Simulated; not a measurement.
# AlF3H3P: trial inputs and their diagnosis

Aim: try 3 inputs for AlF3H3P as typed, read how each ends, and find what has to change.

The runs use an electronic-structure code, Gaussian basis; the settings change from run to run.

### 1 The geometry

The geometry comes from an earlier relaxation with PBE0-D4 in a triple-zeta def2 set; it is a stationary point, not always the lowest conformer.

SMILES `F[P+](F)(F)[AlH3-]`, 8 atoms, charge 0, spin multiplicity 1.

Atoms are counted from 1 here; the program's logs count them from 0.

Bond lengths: F1–P2 1.549 Å, P2–F3 1.549 Å, P2–F4 1.549 Å, P2–Al5 2.508 Å, Al5–H6 1.593 Å, Al5–H7 1.593 Å, Al5–H8 1.593 Å. Angles: F1–P2–F3 99.8°, F1–P2–F4 99.8°, F1–P2–Al5 117.9°, F3–P2–F4 99.8°, F3–P2–Al5 118.0°, F4–P2–Al5 118.0°, P2–Al5–H6 93.9°, P2–Al5–H7 93.9°, P2–Al5–H8 94.0°, H6–Al5–H7 119.5°, H6–Al5–H8 119.6°, H7–Al5–H8 119.5°.

### 2 Attempt 1

in.yaml reads:

```yaml
crystal:
  periodic: [false, false, false]
  atoms:
    - {symbol: F, position_ang: [1.456294, -0.585154, 1.569272]}
    - {symbol: P, position_ang: [0.641170, -0.751662, 0.262703]}
    - {symbol: F, position_ang: [0.048984, -2.163267, 0.499443]}
    - {symbol: F, position_ang: [1.785617, -1.107047, -0.718765]}
    - {symbol: Al, position_ang: [-0.931935, 1.091659, -0.382242]}
    - {symbol: H, position_ang: [-1.786860, 0.979314, 0.957779]}
    - {symbol: H, position_ang: [0.221856, 2.185604, -0.488087]}
    - {symbol: H, position_ang: [-1.435136, 0.350553, -1.700104]}
basis:
  gaussian: {orbitals: cc-pVTZ}
hamiltonian: {xc: {name: PBE0}, dispersion: d4}
scf: {lower_state_search: off}
output: {forces: true}
```

The run is started by

```sh
> dft run in.yaml --threads 4 --pin off --events-out ev --progress --plain --max-ram 10444MiB
```

The program printed, cut to the lines that bear on the results:

```text
Functional definition: PBE0
  name "PBE0"
  cite "Adamo & Barone, J. Chem. Phys. 110, 6158 (1999) doi:10.1063/1.478522"
  cite "Perdew, Burke & Ernzerhof, Phys. Rev. Lett. 77, 3865 (1996) doi:10.1103/PhysRevLett.77.3865"
  parent pbe
[...]
1187 factors; their error is unknown
[...]
mean field -24076.72269023 eV, -884.8032390771 hartree, gradient 4.6e-6 eV, S^2 0.000000; 0 other end points of the search recorded, 0 dependent functions left out
[...]
reference -24076.72272220 eV, -884.8032402522 hartree; 29, 29 occupied and 171, 171 virtual orbitals, 1187 factors
Total energy: -24076.85728943 eV, -884.8081855066 hartree
Atom 0 at     1.456294    -0.585154     1.569272 Å, force     0.175083     0.021692     0.266066 eV/Å
Atom 1 at     0.641170    -0.751662     0.262703 Å, force    -0.288198     0.336441    -0.117332 eV/Å
Atom 2 at     0.048984    -2.163267     0.499443 Å, force    -0.109054    -0.294928     0.052122 eV/Å
Atom 3 at     1.785617    -1.107047    -0.718765 Å, force     0.238956    -0.083160    -0.193033 eV/Å
Atom 4 at    -0.931935     1.091659    -0.382242 Å, force    -0.011249     0.012884    -0.005479 eV/Å
Atom 5 at    -1.786860     0.979314     0.957779 Å, force    -0.020544    -0.003131     0.030510 eV/Å
Atom 6 at     0.221856     2.185604    -0.488087 Å, force     0.026552     0.026449    -0.002255 eV/Å
Atom 7 at    -1.435136     0.350553    -1.700104 Å, force    -0.011546    -0.016247    -0.030599 eV/Å
Dipole moment:     0.191115    -0.224261     0.078244 e Å
Checks for a lower state left out: stability, starts, cluster_reference, orbital_swaps, neighbouring_geometries, increment
```

Wall time 0.95 s (4 threads of AMD EPYC 9B45, shared host); peak memory 0.46 GiB.

The program accepted this input and the run converged.

### 3 Attempt 2

in.yaml reads:

```yaml
crystal:
  periodic: [false, false, false]
  atoms:
    - {symbol: F, position_ang: [0.937853, -0.376839, 0.866238]}
    - {symbol: P, position_ang: [0.412913, -0.484071, 0.145012]}
    - {symbol: F, position_ang: [0.031546, -1.194123, 0.321641]}
    - {symbol: F, position_ang: [1.149937, -0.712938, -0.396758]}
    - {symbol: Al, position_ang: [-0.600166, 0.703028, -0.210997]}
    - {symbol: H, position_ang: [-0.986347, 0.630678, 0.528694]}
    - {symbol: H, position_ang: [0.142875, 1.407529, -0.269424]}
    - {symbol: H, position_ang: [-0.792195, 0.193505, -1.094867]}
basis:
  gaussian: {orbitals: def2-TZVP}
hamiltonian: {xc: {name: revPBE0}}
output: {forces: true}
```

Launched as before.

The program printed, cut to the lines that bear on the results:

```text
Functional definition: revPBE0
  name "revPBE0"
  cite "Zhang & Yang, Phys. Rev. Lett. 80, 890 (1998) doi:10.1103/PhysRevLett.80.890"
  cite "Adamo & Barone, J. Chem. Phys. 110, 6158 (1999) doi:10.1063/1.478522"
  cite "Perdew, Burke & Ernzerhof, Phys. Rev. Lett. 77, 3865 (1996) doi:10.1103/PhysRevLett.77.3865"
[...]
1161 factors; their error is unknown
[...]
mean field -23903.12878048 eV, -878.4237805599 hartree, gradient 2.2e-5 eV, S^2 0.000000; 0 other end points of the search recorded, 0 dependent functions left out
[...]
reference -23903.12881514 eV, -878.4237818339 hartree; 29, 29 occupied and 156, 156 virtual orbitals, 1161 factors
Total energy: -23903.12881514 eV, -878.4237818339 hartree
Atom 0 at     0.937853    -0.376839     0.866238 Å, force   149.092221    53.135202   232.809802 eV/Å
Atom 1 at     0.412913    -0.484071     0.145012 Å, force   -80.212599   308.537240  -153.546409 eV/Å
Atom 2 at     0.031546    -1.194123     0.321641 Å, force  -202.818407  -343.440424    76.468049 eV/Å
Atom 3 at     1.149937    -0.712938    -0.396758 Å, force   158.225505   -47.206200  -146.050553 eV/Å
Atom 4 at    -0.600166     0.703028    -0.210997 Å, force   -11.124662    27.754668   -36.769885 eV/Å
Atom 5 at    -0.986347     0.630678     0.528694 Å, force   -26.783504    -5.376628    50.408668 eV/Å
Atom 6 at     0.142875     1.407529    -0.269424 Å, force    19.102494    18.832672    -1.794266 eV/Å
Atom 7 at    -0.792195     0.193505    -1.094867 Å, force    -5.481047   -12.236531   -21.525406 eV/Å
Dipole moment:     0.653579    -0.978378     0.329402 e Å
```

It took 1.1 s on 4 threads of AMD EPYC 9B45, shared host; peak memory 0.48 GiB.

Diagnosis: The run converged, but a converged run isn't a right one. The geometry is squeezed well below its size. The shortest distance is 0.83 Å (P2–F3), against 1.55 Å in the relaxed molecule. Its coordinates are also moved off the relaxed structure. Its energy is no property of the relaxed molecule. To mend it, use the relaxed coordinates.

### 4 Attempt 3

in.yaml reads:

```yaml
crystal:
  periodic: [false, false, false]
  atoms:
    - {symbol: F, position_ang: [1.456294, -0.585154, 1.569272]}
    - {symbol: P, position_ang: [0.641170, -0.751662, 0.262703]}
    - {symbol: F, position_ang: [0.048984, -2.163267, 0.499443]}
    - {symbol: F, position_ang: [1.785617, -1.107047, -0.718765]}
    - {symbol: Al, position_ang: [-0.931935, 1.091659, -0.382242]}
    - {symbol: H, position_ang: [-1.786860, 0.979314, 0.957779]}
    - {symbol: H, position_ang: [0.221856, 2.185604, -0.488087]}
    - {symbol: H, position_ang: [-1.435136, 0.350553, -1.700104]}
basis:
  gaussian: {orbitals: def2-TZVPD}
hamiltonian: {xc: {name: wB97M-V}, dispersion: rvv10}
output: {forces: true}
```

Same command.

The program printed:

```text
Error: invalid value for `hamiltonian.dispersion`: this functional's text states its nonlocal part
```

Run time: 0.05 s. Hardware: 4 threads of AMD EPYC 9B45, shared host.

What is wrong: Refused before any calculation. The dispersion term doesn't go with the functional. Fix: leave the dispersion key out, since this functional holds its own nonlocal correlation.

### 5 Summary

```
attempt               level      ended                                               cause    time
      1        PBE0/cc-pVTZ  converged                                                      0.95 s
      2   revPBE0/def2-TZVP  converged        the geometry is squeezed well below its size   1.1 s
      3  wB97M-V/def2-TZVPD    refused  the dispersion term doesn't go with the functional  0.05 s
```

**Reading.** 2 converged, 1 refused. A refusal costs next to no computing time. The dangerous case is the input that converges on a wrong geometry, charge, spin, basis or grid: often only a look at the input shows it.
